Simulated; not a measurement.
# SbPb (Cmmm): single point with LDA

Aim: the single point of SbPb with LDA.

Everything below comes from runs of the program. Logs are shortened: lines on timing, memory, paths and dates and some standing lists are left out, and cuts for length are marked.

**1. The structure**

Symmetry: Cmmm, No. 65, orthorhombic system. Conventional cell: a = 4.152 Å, b = 5.361 Å, c = 5.453 Å, α = 90.00°, β = 90.00°, γ = 90.00°. Around Pb (site symmetry mmm) lie 4 Pb at 3.39 Å and 8 Sb at 3.43 to 3.82 Å. Sb (site symmetry mmm) has 4 Sb at 3.39 Å and 8 Pb at 3.43 to 3.82 Å as nearest neighbours.

The cell comes from a database or a generator and needn't be the stable form of this composition.

**2. Single point, LDA**

Contents of input.yaml:

```yaml
crystal:
  lattice:
    - [2.075821, -2.680329, 0.0]
    - [2.075821, 2.680329, 0.0]
    - [0.0, 0.0, 5.453475]
  atoms:
    - { symbol: Pb, position: [0.0, 0.0, 0.0] }
    - { symbol: Sb, position: [0.5, 0.5, 0.5] }
hamiltonian:
  xc: lda
  pseudopotentials: { kind: paw }
kpoints:
  mp_grid: { grid: [8, 8, 5] }
scf:
  occupations: { method: gaussian, width: 0.02 }
output:
  forces: true
  stress: true
  eigenvalues: true
  write_density: true
  write_potential: true
  elf: true
  volumetric_format: npy
```

Potentials or basis: built-in PAW.

Command:

```
$ dft run input.yaml --threads 2 --pin off --max-ram 5632MiB --backend cpu --events-out ev --progress --plain --runs-dir out
```

Log:

```text
Warning: RAYON_NUM_THREADS=2 ignored (pool sized by the plan → 2); use --threads N
Engine: dft, aarch64-unknown-linux-gnu
Pseudopotentials: kind: paw
Pseudopotential: Pb, paw, valence charge 14, recommended cutoff 420 eV (normal), Pb.paw
Pseudopotential: Sb, paw, valence charge 15, recommended cutoff 420 eV (normal), Sb.paw
Functional definition: SPW92
  exchange = slater_x
  correlation = pw_c
Crystal: 2 atoms, lattice volume = 60.685 Å³
Basis set: ecut = 420 eV, 1205 PW (Γ)
Bands: 19, of which v1, the nominal top of the filled ones, is band 15 counted from 1 (14 counted from 0)
Symmetry: 8 space group operations
Space group: Cmmm (ITA 65), of the structure as read, at distance tolerance 3.9e-5 Å
k-points: 63 of 320
Non-local potential: Pb, projectors of the file, l = 0: 2, l = 1: 2, l = 2: 2, l = 3: 2
Non-local potential: Sb, projectors of the file, l = 0: 2, l = 1: 2, l = 2: 2, l = 3: 2
PAW form: soft (Blöchl's): semilocal exchange-correlation on the pseudo side does not see the compensation charge
PAW frozen core: Pb, regenerated for the run's functional, and the local potential with it (the file was generated under x = pbe(κ = 0.804, μ = 0.2195149727645171), c = pbe(β = 0.06672455060314922))
PAW frozen core: Sb, regenerated for the run's functional, and the local potential with it (the file was generated under x = pbe(κ = 0.804, μ = 0.2195149727645171), c = pbe(β = 0.06672455060314922))
PAW one-centre angular grid: Pb, 590 points (default); XC on 64 Gauss nodes
PAW one-centre angular grid: Sb, 590 points (default); XC on 64 Gauss nodes
Initial density: superposition of atomic densities (neutral atoms: chi_scale 0, normalization atom), corrected by the library's trained network
Initial wavefunctions: pseudopotential atomic-orbital guess
Functional: x = slater, c = lda
SCF iter   1: F=—  HF=-17937.928204 eV  |F-HF|=—  |Δ(HF+E_count)|=         —  Δρ=5.69e-3  dr2=1.05e-2  ethr=1.77e-3  ⟨swp⟩=7.0  Hψ=6409  notcnv=0
preconditioner: auto → Kerker (q_TF=auto, 2.412 Å⁻¹)  [metal: Δε(μ)=0.002 eV  Ē_g=14.931 eV  σ=0.020 eV  W_gap=0.05  n_scr=18 (ndim 8)  ℏωp=20.8 eV  f_vac=0.000  D(μ)=2.81/eV (n_scr^D=22)]
SCF iter   2: F=—  HF=-17937.923399 eV  |F-HF|=—  |Δ(HF+E_count)|=   4.80e-3  Δρ=3.08e-3  dr2=3.38e-3  ethr=3.61e-5  ⟨swp⟩=2.1  Hψ=2184  notcnv=0  defer=26
SCF iter   3: F=—  HF=-17937.922226 eV  |F-HF|=—  |Δ(HF+E_count)|=   1.17e-3  Δρ=4.81e-4  dr2=2.20e-4  ethr=1.17e-5  ⟨swp⟩=2.2  Hψ=2062  notcnv=0  defer=26
SCF iter   4: F=—  HF=-17937.922169 eV  |F-HF|=—  |Δ(HF+E_count)|=   5.66e-5  Δρ=2.30e-4  dr2=2.84e-5  ethr=7.58e-7  ⟨swp⟩=2.2  Hψ=2062  notcnv=0  defer=26
SCF iter   5: F=—  HF=-17937.922157 eV  |F-HF|=—  |Δ(HF+E_count)|=   1.28e-5  Δρ=6.15e-5  dr2=3.78e-6  ethr=9.80e-8  ⟨swp⟩=2.0  Hψ=1665  notcnv=0  defer=26
SCF iter   6: F=—  HF=-17937.922156 eV  |F-HF|=—  |Δ(HF+E_count)|=   7.64e-7  Δρ=1.59e-5  dr2=3.00e-7  ethr=1.30e-8  ⟨swp⟩=1.3  Hψ=1187  notcnv=0  defer=26
SCF iter   7: F=-17937.922156 eV  HF=-17937.922156 eV  |F-HF|=1.92e-9  |Δ(HF+E_count)|=   6.33e-8  Δρ=2.67e-6  dr2=6.10e-9  ethr=3.45e-10  ⟨swp⟩=11.4  Hψ=8804  notcnv=0
SCF 1 converged in 7 iterations: F = -17937.922156 eV  dr2 = 6.10e-9
SCF converged after 7 iterations
Free energy (F): -17937.922156 eV
Harris-Foulkes:  -17937.922156 eV  (|F-HF|=1.92e-9)
Internal energy: -17937.921661 eV  (E = F + TS)
E sigma→0 (E₀):  -17937.921908 eV
Entropy (-TS):   -0.000495 eV (-0.248 meV/atom)
Fermi energy:    10.067644 eV
--- Per-component energies (eV) ---
  E_band       = -213.290997
  E_kinetic    = 495.803014
  E_local      = -2559.885735  (includes V_loc(G=0)·N_el)
  E_nonlocal   = 719.223502
  E_hartree    = 1095.654314
  E_xc         = -356.621371
  E_vxc        = -230.292288  (∫ρ·V_xc dr)
  E_paw        = -14527.708546  (= ΣΔE_a)
  E_vpaw       = -829.446294  (= ΣTr[D̂ρ^β])
  E_aug_tail   = 0.000043  (compensation charges beyond the density's cutoff)
  E_ewald      = -2804.867992
  E_core_change = 0.481110  (= ΣΔE_core)
  E_smearing   = -0.000495  (= −TS)
  E_closure    = -0.000000  (closes the sum)
  Σ components = -17937.922156   (vs F -17937.922156, Δ=0.00e0)
--- Forces (eV/Å), atoms counted from 1 ---
  atom   1  Pb    -0.00000000     0.00000000     0.00000000
  atom   2  Sb     0.00000000     0.00000000     0.00000000
  max |Σ_I F_I| component: 1.22e-29 eV/Å
--- Stress (GPa, compression-positive) ---
       -4.599944       0.000000       0.000000
        0.000000      -5.441707       0.000000
        0.000000       0.000000      -3.965087
  P = ⅓ Tr σ = -4.6689 GPa (-46.689 kbar)
--- Band table (eV; the first three rows and the last of 63) ---
  k-point 0: bands = ["-18.9294", "-18.8870", "-18.8533", "-18.8519", "-18.8444", "-7.1381", "-7.0358", "-6.8696", "-6.8255", "-6.8175", "-1.8770", "1.8483", "5.6522", "11.7500", "13.1132", "15.9907", "16.1841", "16.2863", "16.5292"]
  k-point 1: bands = ["-18.9294", "-18.8870", "-18.8533", "-18.8519", "-18.8443", "-7.1381", "-7.0335", "-6.8706", "-6.8257", "-6.8176", "-1.6782", "1.0970", "6.7823", "11.9475", "13.2358", "14.5706", "15.5833", "16.2189", "16.4498"]
  k-point 2: bands = ["-18.9293", "-18.8869", "-18.8533", "-18.8518", "-18.8442", "-7.1381", "-7.0297", "-6.8724", "-6.8260", "-6.8177", "-1.0952", "-0.0867", "9.0515", "11.9522", "12.3923", "13.4847", "14.6368", "15.6982", "16.8707"]
  k-point 62: bands = ["-18.9025", "-18.8761", "-18.8565", "-18.8379", "-18.8297", "-7.0316", "-6.9729", "-6.9493", "-6.8245", "-6.6719", "2.4522", "3.4113", "6.4331", "7.7768", "8.7246", "10.1958", "10.3509", "11.4200", "16.2866"]
```

It took 2.5 s on 2 threads of Arm Neoverse V2, shared host; peak memory 0.36 GiB.

What came out:

- Free energy: -17937.9222 eV
- Pressure: -4.7 GPa
- Band gap on the k mesh: none (metal or under the smearing width)

Caveat: the PAW data sets come from PBE, with cores solved anew for the run's functional, which leaves a small shift of forces and pressure. The run has no spin-orbit coupling, so splittings on Pb, Sb are missing.
